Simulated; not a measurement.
**LiPb: stress in a strained cell**

Aim: deform LiPb (equal xx and yy strain of +1 %) and compute stress, forces and field gradients with LAPW, PAW and all-electron datasets made for the crystal.

Method: DFT PBEsol, scalar-relativistic.

### Step 1. Starting point

Symmetry: R-3m, No. 166, trigonal system. The conventional cell has a = 4.987 Å, b = 4.987 Å, c = 6.188 Å, α = 90.00°, β = 90.00°, γ = 120.00°. Li (site symmetry -3m) has 8 Pb at 3.06 to 3.09 Å as nearest neighbours. Pb (site symmetry -3m) is surrounded by 8 Li at 3.06 to 3.09 Å.

As a file:

```cif
data_structure
_symmetry_space_group_name_H-M 'P 1'
_symmetry_Int_Tables_number 1
_cell_length_a 3.5418
_cell_length_b 3.5418
_cell_length_c 3.5418
_cell_angle_alpha 89.500
_cell_angle_beta 89.500
_cell_angle_gamma 89.500
_cell_volume 44.43
loop_
_atom_site_label
_atom_site_type_symbol
_atom_site_fract_x
_atom_site_fract_y
_atom_site_fract_z
_atom_site_occupancy
Li1 Li 0.50000 0.50000 0.50000 1
Pb1 Pb 0.00000 0.00000 0.00000 1
```

Atoms are numbered in the order of the input: Li1, Pb2.

### Step 2. The deformed structure

Space group R-3m before, R-3m after.

### Step 3. LAPW, all electrons

input.yaml reads:

```yaml
crystal:
  lattice:
    - [2.5184352867, 1.4540192907, 2.06267]
    - [-2.5184352867, 1.4540192907, 2.06267]
    - [0.0, -2.9080385815, 2.06267]
  atoms:
    - { symbol: Li, position: [0.5, 0.5, 0.5] }
    - { symbol: Pb, position: [0.0, 0.0, 0.0] }
kpoints:
  mp_grid: { grid: [10, 10, 10] }
  band_path:
    path:
      - [0.0, 0.0, 0.0]
      - [0.5, 0.5, 0.5]
      - [0.5020576385, 0.4979423615, 0.5]
      - [0.5, -0.4979423615, 0.4979423615]
      - [0.5, 0.0, 0.0]
      - [0.0, 0.0, 0.0]
      - [0.4989711807, -0.4989711807, 0.0]
      - [0.5010288193, 0.0, 0.4989711807]
      - [0.5, 0.0, 0.5]
    npoints: 5
scf:
  occupations: { method: fermi_dirac, width: 0.03 }
hamiltonian:
  xc: pbesol
  pseudopotentials: { kind: all_electron, lapw: { basis_error: 0.001 } }
output:
  forces: true
  stress: true
  eigenvalues: true
```

The run is started by

```console
$ dft run input.yaml --threads 1 --pin off --max-ram 3072MiB --backend cpu --events-out ev --progress --plain --runs-dir out
```

Log, shortened:

```text
LAPW: plane waves up to 6.211 Å⁻¹, error target 1.0e-3 eV per atom; small_component_spin mean_spin; Li in spheres of 1.303 Å, 3 of its electrons in bands, Dirac shells []; Pb in spheres of 1.783 Å, 36 of its electrons in bands, Dirac shells []
[...]
Pseudopotentials: kind: all_electron
Pseudopotential: Li, LAPW, valence charge 3, Koelling and Harmon's equation, gaussian nucleus
Pseudopotential: Pb, LAPW, valence charge 36, Koelling and Harmon's equation, gaussian nucleus
Functional definition: PBEsol
[...]
Crystal: 2 atoms, lattice volume = 45.319 Å³
Basis set: ecut = 146.99066623777165 eV, 179 PW (Γ), exchange–correlation at level 2
Bands: 24, of which v1, the nominal top of the filled ones, is band 20 counted from 1 (19 counted from 0)
Symmetry: 12 space group operations
Space group: R-3m (ITA 166), of the structure as read, at distance tolerance 3.6e-5 Å
k-points: 116 of 1000
[...]
SCF iter   1: F=—  HF=-568118.800729 eV  |F-HF|=—  |Δ(HF+E_count)|=         —  Δρ=3.34e-3  dr2=4.28e-3  ethr=1.10e-5  ⟨swp⟩=3.8  Hψ=18904  notcnv=0
[...]
SCF iter   8: F=-568118.746061 eV  HF=-568118.746061 eV  |F-HF|=8.38e-9  |Δ(HF+E_count)|=   3.82e-8  Δρ=6.14e-6  dr2=3.52e-8  ethr=1.15e-9  ⟨swp⟩=2.0  Hψ=8072  notcnv=0
[...]
NSCF: frozen V_eff on 41 k-points
SCF converged after 8 iterations
Free energy (F): -568118.746061 eV
[...]
E sigma→0 (E₀):  -568118.745027 eV
Entropy (-TS):   -0.002067 eV (-1.034 meV/atom)
Fermi energy:    10.875145 eV
[...]
--- Forces (eV/Å), atoms counted from 1 ---
  atom   1  Li     0.00000000     0.00000000    -0.00000000
  atom   2  Pb     0.00000000    -0.00000000     0.00000000
[...]
--- Stress (GPa, compression-positive) ---
       -1.599923       0.000000       0.000000
        0.000000      -1.599923       0.000000
        0.000000       0.000000      -1.669040
  P = ⅓ Tr σ = -1.6230 GPa (-16.230 kbar)
--- Band table (eV; the first three rows and the last of 116) ---
  k-point 0: bands = ["-128.4444", "-117.5034", "-117.5019", "-117.5019", "-117.5014", "-117.5005", "-117.5005", "-117.5004", "-70.2210", "-70.2202", "-70.2202", "-35.1097", "-5.8724", "-5.8724", "-5.6436", "-5.6436", "-5.6436", "0.5526", "13.1792", "13.1792", "13.2007", "16.1821", [...]
[...]
```

It took 16 s on 1 thread of Intel Xeon Platinum 8375C at 2.90GHz (Ice Lake), shared host; peak memory 0.42 GiB.

In short: pressure -1.62 GPa; no gap.

### Step 4. Frozen-core PAW

input.yaml reads:

```yaml
crystal:
  lattice:
    - [2.5184352867, 1.4540192907, 2.06267]
    - [-2.5184352867, 1.4540192907, 2.06267]
    - [0.0, -2.9080385815, 2.06267]
  atoms:
    - { symbol: Li, position: [0.5, 0.5, 0.5] }
    - { symbol: Pb, position: [0.0, 0.0, 0.0] }
kpoints:
  mp_grid: { grid: [10, 10, 10] }
scf:
  occupations: { method: fermi_dirac, width: 0.03 }
hamiltonian:
  xc: pbesol
  pseudopotentials: { kind: paw }
output:
  forces: true
  stress: true
  eigenvalues: true
  efg: { contact_densities: true }
```

The run is started by

```console
$ dft run input.yaml --threads 1 --pin off --max-ram 3072MiB --backend cpu --events-out ev --progress --plain --runs-dir out
```

Log, shortened:

```text
Pb: output.efg is read without spin–orbit coupling, which moves field gradients at and beside such atoms by some per cent and up to a factor of two; PAW files take it under magnetization.noncollinear and magnetization.spin_orbit
[...]
Pseudopotentials: kind: paw
Pseudopotential: Li, paw, valence charge 3, recommended cutoff 420 eV (normal)
Pseudopotential: Pb, paw, valence charge 14, recommended cutoff 420 eV (normal)
[... 1 set-up line as earlier in the session ...]
[...]
Crystal: 2 atoms, lattice volume = 45.319 Å³
Basis set: ecut = 420 eV, 895 PW (Γ), exchange–correlation on 48×48×48 points (8 copies of the dense FFT grid, shifted against one another)
Bands: 13, of which v1, the nominal top of the filled ones, is band 9 counted from 1 (8 counted from 0)
[... 2 set-up lines as earlier in the session ...]
k-points: 116 of 1000
[...]
--- Forces (eV/Å), atoms counted from 1 ---
  atom   1  Li     0.00000000    -0.00000000     0.00000000
  atom   2  Pb     0.00000000     0.00000000     0.00000000
[...]
--- Stress (GPa, compression-positive) ---
       -1.598581       0.000000       0.000000
        0.000000      -1.598581       0.000000
        0.000000       0.000000      -1.667755
  P = ⅓ Tr σ = -1.6216 GPa (-16.216 kbar)
--- PAW observables at the nuclei: V_zz in 10²¹ V/m², potentials from the cell's mean, atoms counted from 1 ---
  atom   1  Li V_zz =    +0.000892   η = 0.0000   by run symmetry: allowed
            electrostatic potential = -170.651931 V   contact ρ = 92.975212 e/Å³
  atom   2  Pb V_zz =    +0.751117   η = 0.0000   by run symmetry: allowed
            electrostatic potential = -17477.628607 V   contact ρ = 16511587.824814 e/Å³
--- Band table (eV; the first three rows and the last of 116) ---
  k-point 0: bands = ["-38.1885", "-8.9681", "-8.9681", "-8.7393", "-8.7393", "-8.7393", "-2.5446", "10.0823", "10.0823", "10.1038", "13.0823", "14.2222", "14.2222"]
[...]
```

It took 4.3 s on 1 thread of Intel Xeon Platinum 8375C at 2.90GHz (Ice Lake), shared host; peak memory 0.45 GiB.

This run gives: pressure -1.62 GPa; no gap; Vzz Li1 0 (by symmetry or below 0.004), Pb2 0.75 (η = 0.00) (10²¹ V/m²).

### Step 5. Datasets made for this crystal

Changes to input.yaml since step 4:

```diff
@@ -14,3 +14,3 @@
   xc: pbesol
-  pseudopotentials: { kind: paw }
+  pseudopotentials: { kind: all_electron, datasets: crystal }
 output:
```

The run is started by

```console
$ dft run input.yaml --threads 1 --pin off --max-ram 3072MiB --backend cpu --events-out ev --progress --plain --runs-dir out
```

Log, shortened:

```text
[...]
band count auto-derived: 14 (N_el = 15.0; filled up to band 8; 12 by the electrons, moments and atoms)
Pb: output.efg is read without spin–orbit coupling, which moves field gradients at and beside such atoms by some per cent and up to a factor of two; PAW files take it under magnetization.noncollinear and magnetization.spin_orbit
[...]
[... 1 set-up line as earlier in the session ...]
Pseudopotential: Li, paw, valence charge 1, recommended cutoff 260 eV (normal), Koelling and Harmon's equation, gaussian nucleus
Pseudopotential: Pb, paw, valence charge 14, recommended cutoff 260 eV (normal), Koelling and Harmon's equation, gaussian nucleus
[... 1 set-up line as earlier in the session ...]
[...]
Crystal: 2 atoms, lattice volume = 45.319 Å³
Basis set: ecut = 260 eV, 443 PW (Γ), exchange–correlation on 40×40×40 points (8 copies of the dense FFT grid, shifted against one another)
[...]
--- Forces (eV/Å), atoms counted from 1 ---
  atom   1  Li     0.00000000     0.00000000     0.00000000
  atom   2  Pb     0.00000000     0.00000000     0.00000000
[...]
--- Stress (GPa, compression-positive) ---
       -1.601249       0.000000      -0.000000
       -0.000000      -1.601249       0.000000
        0.000000       0.000000      -1.670331
  P = ⅓ Tr σ = -1.6243 GPa (-16.243 kbar)
--- PAW observables at the nuclei: V_zz in 10²¹ V/m², potentials from the cell's mean, atoms counted from 1 ---
  atom   1  Li V_zz =    +0.001000   η = 0.0000   by run symmetry: allowed
            electrostatic potential = -170.434534 V   contact ρ = 92.980643 e/Å³
  atom   2  Pb V_zz =    +0.751104   η = 0.0000   by run symmetry: allowed
            electrostatic potential = -17474.540196 V   contact ρ = 16500113.055864 e/Å³
--- Band table (eV; the first three rows and the last of 116) ---
  k-point 0: bands = ["-5.8724", "-5.8724", "-5.6435", "-5.6435", "-5.6434", "0.5527", "13.1792", "13.1792", "13.2007", "16.1821", "17.3186", "17.3186"]
[...]
```

It took 10 s on 1 thread of Intel Xeon Platinum 8375C at 2.90GHz (Ice Lake), shared host; peak memory 0.5 GiB.

Read from it: pressure -1.62 GPa; no gap; Vzz Li1 0 (by symmetry or below 0.004), Pb2 0.75 (η = 0.00) (10²¹ V/m²).

### Step 6. Stress and forces compared

Stress (GPa, compression positive):

```csv
method,xx,yy,zz,yz,xz,xy
LAPW,-1.60,-1.60,-1.67,0.00,0.00,0.00
PAW,-1.60,-1.60,-1.67,0.00,0.00,0.00
crystal datasets,-1.60,-1.60,-1.67,0.00,0.00,0.00
```

| method | pressure (GPa) | Vzz Pb2 (10²¹ V/m²) | SCF cycles, all passes |
| --- | --- | --- | --- |
| LAPW | -1.62 | – | 8 |
| PAW | -1.62 | 0.75 | 7 |
| crystal datasets | -1.62 | 0.75 | 8 |

### Step 7. What came out

| quantity | value |
| --- | --- |
| pressure | LAPW -1.62, PAW -1.62, crystal datasets -1.62 GPa |
| largest shear or deviatoric stress (LAPW) | 0.05 GPa |

The largest part of the stress beyond the pressure is 0.05 GPa in size, in the zz component; the atoms are carried along and not relaxed. No run of the undeformed cell stands beside it, so the pressure holds what the given cell had before the change. PAW: stress within 0.01 GPa of LAPW. Crystal datasets: stress within 0.01 GPa of LAPW. Spin-orbit coupling is left out, though the cell holds Pb; in elements this heavy it can shift bands and gaps by tenths of an eV.
